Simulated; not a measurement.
# BH₅SSi₂: a spread of methods and bases

How do the results and run time of BH₅SSi₂ respond when the settings are drawn wide?

Computed with an electronic-structure code, Gaussian basis. Level: the settings change from run to run.

### 1 The geometry

The geometry comes from an earlier relaxation with PBE0-D4 in a triple-zeta def2 set; it is a stationary point, not always the lowest conformer.

SMILES `SB1[SiH2][SiH2]1`, 9 atoms, charge 0, spin multiplicity 1.

Atoms are counted from 1 here; the program's logs count them from 0.

Bond lengths: S1–B2 1.756 Å, S1–H5 1.349 Å, B2–Si3 1.957 Å, B2–Si4 1.951 Å, Si3–Si4 2.377 Å, Si3–H6 1.484 Å, Si3–H7 1.485 Å, Si4–H8 1.483 Å, Si4–H9 1.485 Å. Angles: B2–S1–H5 100.9°, S1–B2–Si3 128.8°, S1–B2–Si4 136.4°, Si3–B2–Si4 74.9°, B2–Si3–Si4 52.4°, B2–Si3–H6 119.5°, B2–Si3–H7 123.8°, Si4–Si3–H6 101.1°, Si4–Si3–H7 134.2°, H6–Si3–H7 112.8°, B2–Si4–Si3 52.6°, B2–Si4–H8 119.1°, B2–Si4–H9 123.6°, Si3–Si4–H8 101.2°, Si3–Si4–H9 135.0°, H8–Si4–H9 112.7°.

### 2 B3LYP/def2-SVPD

Set apart from the defaults: multiplicity 3, atoms shaken by 0.08 Å, a grid of angular degree 23, high accuracy.

File in.yaml:

```yaml
crystal:
  periodic: [false, false, false]
  atoms:
    - {symbol: S, position_ang: [-1.137891, 1.154160, -1.943626]}
    - {symbol: B, position_ang: [-0.559135, 0.692595, -0.356301]}
    - {symbol: Si, position_ang: [1.308245, 0.777465, 0.289286]}
    - {symbol: Si, position_ang: [-0.283947, -0.961257, 0.537273]}
    - {symbol: H, position_ang: [-2.132610, 0.204287, -2.020560]}
    - {symbol: H, position_ang: [1.575525, 1.204511, 1.811103]}
    - {symbol: H, position_ang: [2.603670, 0.703983, -0.366438]}
    - {symbol: H, position_ang: [-0.719926, -0.848491, 2.086671]}
    - {symbol: H, position_ang: [-0.528983, -2.345090, 0.123714]}
basis:
  gaussian: {orbitals: def2-SVPD, final_grid: {core_spheres: 8, valence_spheres: 7, degree: 23}}
magnetization: {spin_polarized: true, initial_magnetization: 2}
hamiltonian: {xc: {name: B3LYP}}
accuracy: high
```

Started as:

```
dft run in.yaml --threads 2 --pin off --events-out ev --progress --plain --max-ram 4352MiB
```

The log of the run:

```text
Functional definition: B3LYP
  name "B3LYP"
  cite "Stephens, Devlin, Chabalowski & Frisch, J. Phys. Chem. 98, 11623 (1994) doi:10.1021/j100096a001"
  cite "Becke, Phys. Rev. A 38, 3098 (1988) doi:10.1103/PhysRevA.38.3098"
  cite "Lee, Yang & Parr, Phys. Rev. B 37, 785 (1988) doi:10.1103/PhysRevB.37.785"
  cite "Vosko, Wilk & Nusair, Can. J. Phys. 58, 1200 (1980) doi:10.1139/p80-159"
  parameter a0 = 0.2
  parameter ax = 0.72
  parameter ac = 0.81
  exchange = (1 - a0 - ax)*slater_x + ax*b88_x + a0*exact_x
  correlation = (1 - ac)*vwn_rpa_c + ac*lyp_c
2597 factors; integrals over basis functions are off by at most 4.0e-9 eV
mean field evaluation 1: about -27333.4560 eV, gradient 2.3e1 eV
mean field evaluation 2: about -27325.8844 eV, gradient 3.7e1 eV
mean field evaluation 4: about -27337.0806 eV, gradient 2.4e0 eV
mean field evaluation 8: about -27337.2412 eV, gradient 1.5e-1 eV
mean field evaluation 16: about -27337.2419 eV, gradient 8.1e-3 eV
mean field evaluation 32: about -27337.2419 eV, gradient 1.8e-6 eV
mean field -27337.24190788 eV, -1004.6251102664 hartree, gradient 8.0e-8 eV, S^2 2.004985; 5 other end points of the search recorded, 0 dependent functions left out
reference -27337.24195544 eV, -1004.6251120143 hartree; 28, 26 occupied and 107, 109 virtual orbitals, 2597 factors
Total energy: -27337.24195544 eV, -1004.6251120143 hartree
```

It took 13 s on 2 threads of Arm Neoverse V2, shared host; peak memory 0.73 GiB.

⟨S²⟩ 2.005.

### 3 B3LYP/cc-pVDZ

Options: atoms shaken by 0.08 Å, D3(BJ) with three-body dispersion, relativity set to scalar, the search for lower states set to off.

File in.yaml:

```yaml
crystal:
  periodic: [false, false, false]
  atoms:
    - {symbol: S, position_ang: [-0.903997, 1.001374, -2.064367]}
    - {symbol: B, position_ang: [-0.553290, 0.667525, -0.320897]}
    - {symbol: Si, position_ang: [1.308519, 0.603210, 0.340219]}
    - {symbol: Si, position_ang: [-0.345508, -0.978957, 0.607443]}
    - {symbol: H, position_ang: [-2.167263, 0.053415, -2.126044]}
    - {symbol: H, position_ang: [1.472926, 1.273988, 1.837889]}
    - {symbol: H, position_ang: [2.571122, 0.830944, -0.553986]}
    - {symbol: H, position_ang: [-0.583270, -0.975669, 2.143579]}
    - {symbol: H, position_ang: [-0.563058, -2.415738, 0.163195]}
basis:
  gaussian: {orbitals: cc-pVDZ}
hamiltonian: {xc: {name: B3LYP}, dispersion: d3bjatm, pseudopotentials: {relativity: scalar}}
scf: {lower_state_search: off}
output: {forces: true}
```

The command is unchanged.

The log of the run, shortened:

```text
Functional definition: B3LYP
  name "B3LYP"
  cite "Stephens, Devlin, Chabalowski & Frisch, J. Phys. Chem. 98, 11623 (1994) doi:10.1021/j100096a001"
  cite "Becke, Phys. Rev. A 38, 3098 (1988) doi:10.1103/PhysRevA.38.3098"
  cite "Lee, Yang & Parr, Phys. Rev. B 37, 785 (1988) doi:10.1103/PhysRevB.37.785"
  cite "Vosko, Wilk & Nusair, Can. J. Phys. 58, 1200 (1980) doi:10.1139/p80-159"
[...]
907 factors; integrals over basis functions are off by at most 1.2e-3 eV
[...]
mean field -27403.59585614 eV, -1007.0635728886 hartree, gradient 4.6e-6 eV, S^2 0.000000; 0 other end points of the search recorded, 0 dependent functions left out
[...]
reference -27403.59613952 eV, -1007.0635833028 hartree; 27, 27 occupied and 66, 66 virtual orbitals, 907 factors
Total energy: -27404.06077957 eV, -1007.0806585098 hartree
Relativity: scalar
Atom 0 at    -0.903997     1.001374    -2.064367 Å, force    -2.757015    -2.014386     0.855400 eV/Å
Atom 1 at    -0.553290     0.667525    -0.320897 Å, force     0.404821     0.713507    -1.694870 eV/Å
Atom 2 at     1.308519     0.603210     0.340219 Å, force     1.355754     1.933459     1.306440 eV/Å
Atom 3 at    -0.345508    -0.978957     0.607443 Å, force    -0.796886    -1.841269     1.886849 eV/Å
Atom 4 at    -2.167263     0.053415    -2.126044 Å, force     2.375520     1.852422    -0.268960 eV/Å
Atom 5 at     1.472926     1.273988     1.837889 Å, force     0.023612    -0.908116    -1.660586 eV/Å
Atom 6 at     2.571122     0.830944    -0.553986 Å, force    -0.837028    -0.245928     0.587824 eV/Å
Atom 7 at    -0.583270    -0.975669     2.143579 Å, force     0.214166     0.089581    -0.841081 eV/Å
Atom 8 at    -0.563058    -2.415738     0.163195 Å, force     0.017056     0.420729    -0.171016 eV/Å
Dipole moment:    -0.103843    -0.146286    -0.098869 e Å
Checks for a lower state left out: stability, starts, cluster_reference, orbital_swaps, neighbouring_geometries, increment
```

Wall time 1.8 s (2 threads of Arm Neoverse V2, shared host).

Largest force 3.520 eV/Å, dipole 0.98 D.

### 4 B3LYP/x2c-TZVPPall

Set apart from the defaults: finite nuclei, high accuracy.

File in.yaml:

```yaml
crystal:
  periodic: [false, false, false]
  atoms:
    - {symbol: S, position_ang: [-1.089228, 0.997836, -2.006080]}
    - {symbol: B, position_ang: [-0.533988, 0.592767, -0.390315]}
    - {symbol: Si, position_ang: [1.279301, 0.674884, 0.341050]}
    - {symbol: Si, position_ang: [-0.342244, -1.031779, 0.672561]}
    - {symbol: H, position_ang: [-2.119266, 0.138369, -2.144292]}
    - {symbol: H, position_ang: [1.484911, 1.147588, 1.732126]}
    - {symbol: H, position_ang: [2.501678, 0.793780, -0.493199]}
    - {symbol: H, position_ang: [-0.538084, -0.961613, 2.141297]}
    - {symbol: H, position_ang: [-0.554481, -2.398133, 0.129755]}
basis:
  gaussian: {orbitals: x2c-TZVPPall, nuclear_model: gaussian}
hamiltonian: {xc: {name: B3LYP}}
accuracy: high
output: {forces: true}
```

The command is unchanged.

The log of the run, shortened:

```text
Functional definition: B3LYP
  name "B3LYP"
  cite "Stephens, Devlin, Chabalowski & Frisch, J. Phys. Chem. 98, 11623 (1994) doi:10.1021/j100096a001"
  cite "Becke, Phys. Rev. A 38, 3098 (1988) doi:10.1103/PhysRevA.38.3098"
  cite "Lee, Yang & Parr, Phys. Rev. B 37, 785 (1988) doi:10.1103/PhysRevB.37.785"
  cite "Vosko, Wilk & Nusair, Can. J. Phys. 58, 1200 (1980) doi:10.1139/p80-159"
[...]
3864 factors; integrals over basis functions are off by at most 2.5e-8 eV
[...]
mean field -27412.97339084 eV, -1007.4081909328 hartree, gradient 4.4e-8 eV, S^2 0.000000; 0 other end points of the search recorded, 0 dependent functions left out
[...]
reference -27412.97343673 eV, -1007.4081926192 hartree; 27, 27 occupied and 200, 200 virtual orbitals, 3864 factors
Total energy: -27412.97343673 eV, -1007.4081926192 hartree
Relativity: scalar
Atom 0 at    -1.089228     0.997836    -2.006080 Å, force    -0.090496     0.051169    -0.157683 eV/Å
Atom 1 at    -0.533988     0.592767    -0.390315 Å, force     0.062294    -0.035053     0.116049 eV/Å
Atom 2 at     1.279301     0.674884     0.341050 Å, force     0.193501     0.113452     0.058527 eV/Å
Atom 3 at    -0.342244    -1.031779     0.672561 Å, force    -0.093986    -0.175536     0.112124 eV/Å
Atom 4 at    -2.119266     0.138369    -2.144292 Å, force    -0.013771     0.004773    -0.026233 eV/Å
Atom 5 at     1.484911     1.147588     1.732126 Å, force     0.012666    -0.005593    -0.107088 eV/Å
Atom 6 at     2.501678     0.793780    -0.493199 Å, force    -0.063392     0.005318     0.060335 eV/Å
Atom 7 at    -0.538084    -0.961613     2.141297 Å, force    -0.009265    -0.033650    -0.100372 eV/Å
Atom 8 at    -0.554481    -2.398133     0.129755 Å, force     0.002449     0.075120     0.044341 eV/Å
Dipole moment:    -0.098704    -0.118162    -0.039712 e Å
```

Wall time 29 s (2 threads of Arm Neoverse V2, shared host); peak memory 1.4 GiB.

Largest force 0.232 eV/Å, dipole 0.76 D.

### 5 r2SCAN50/aug-cc-pVDZ

Set apart from the defaults: D3(BJ) with three-body dispersion, relativity set to scalar.

Edit in.yaml of step 4 so:

```diff
@@ -13,5 +13,3 @@
 basis:
-  gaussian: {orbitals: x2c-TZVPPall, nuclear_model: gaussian}
-hamiltonian: {xc: {name: B3LYP}}
-accuracy: high
-output: {forces: true}
+  gaussian: {orbitals: aug-cc-pVDZ}
+hamiltonian: {xc: {name: r2SCAN50}, dispersion: d3bjatm, pseudopotentials: {relativity: scalar}}
```

The command is unchanged.

The log of the run, shortened:

```text
Functional definition: r2SCAN50
  name "r2SCAN50"
  cite "Bursch, Neugebauer, Ehlert & Grimme, J. Chem. Phys. 156, 134105 (2022) doi:10.1063/5.0086040"
  cite "Furness, Kaplan, Ning, Perdew & Sun, J. Phys. Chem. Lett. 11, 8208 (2020) doi:10.1021/acs.jpclett.0c02405"
  cite "Furness, Kaplan, Ning, Perdew & Sun, J. Phys. Chem. Lett. 11, 9248 (2020) doi:10.1021/acs.jpclett.0c03077"
  parent r2scan
[...]
1735 factors; their error is unknown
[...]
mean field -27399.78444246 eV, -1006.9235060195 hartree, gradient 7.4e-5 eV, S^2 0.000000; 0 other end points of the search recorded, 0 dependent functions left out
reference -27399.78446141 eV, -1006.9235067158 hartree; 27, 27 occupied and 122, 122 virtual orbitals, 1735 factors
Total energy: -27399.87979813 eV, -1006.9270102758 hartree
Relativity: scalar
```

It took 7 s on 2 threads of Arm Neoverse V2, shared host.

### 6 rPW86-PBE/ANO-RCC-VTZP

Options: D3(BJ) with three-body dispersion.

Edit in.yaml of step 5 so:

```diff
@@ -13,3 +13,4 @@
 basis:
-  gaussian: {orbitals: aug-cc-pVDZ}
-hamiltonian: {xc: {name: r2SCAN50}, dispersion: d3bjatm, pseudopotentials: {relativity: scalar}}
+  gaussian: {orbitals: ANO-RCC-VTZP}
+hamiltonian: {xc: {name: rPW86-PBE}, dispersion: d3bjatm}
+output: {forces: true}
```

Launched as before.

The log of the run, shortened:

```text
Functional definition: rPW86-PBE
  name "rPW86-PBE"
  cite "Murray, Lee & Langreth, J. Chem. Theory Comput. 5, 2754 (2009) doi:10.1021/ct900365q"
  cite "Perdew, Burke & Ernzerhof, Phys. Rev. Lett. 77, 3865 (1996) doi:10.1103/PhysRevLett.77.3865"
  parent pbe
[...]
1577 factors; their error is unknown
[...]
mean field -27440.36094678 eV, -1008.4146650495 hartree, gradient 2.1e-5 eV, S^2 0.000000; 0 other end points of the search recorded, 0 dependent functions left out
[...]
reference -27440.36109874 eV, -1008.4146706341 hartree; 27, 27 occupied and 175, 175 virtual orbitals, 1577 factors
Total energy: -27440.60756609 eV, -1008.4237281419 hartree
Relativity: scalar
Atom 0 at    -1.089228     0.997836    -2.006080 Å, force     0.094804     0.257316    -0.276472 eV/Å
Atom 1 at    -0.533988     0.592767    -0.390315 Å, force     0.011135    -0.006275     0.195019 eV/Å
Atom 2 at     1.279301     0.674884     0.341050 Å, force     0.117611     0.131079    -0.018421 eV/Å
Atom 3 at    -0.342244    -1.031779     0.672561 Å, force    -0.127145    -0.116756     0.036944 eV/Å
Atom 4 at    -2.119266     0.138369    -2.144292 Å, force    -0.220132    -0.176421    -0.046129 eV/Å
Atom 5 at     1.484911     1.147588     1.732126 Å, force     0.041875     0.028397     0.076115 eV/Å
Atom 6 at     2.501678     0.793780    -0.493199 Å, force     0.099180     0.009935    -0.036768 eV/Å
Atom 7 at    -0.538084    -0.961613     2.141297 Å, force    -0.005494    -0.027846     0.089595 eV/Å
Atom 8 at    -0.554481    -2.398133     0.129755 Å, force    -0.011833    -0.099429    -0.019884 eV/Å
Dipole moment:    -0.094165    -0.109518    -0.047113 e Å
```

Wall time 19 s (2 threads of Arm Neoverse V2, shared host).

Largest force 0.389 eV/Å, dipole 0.73 D.

(Continued in part 2 of 2.)
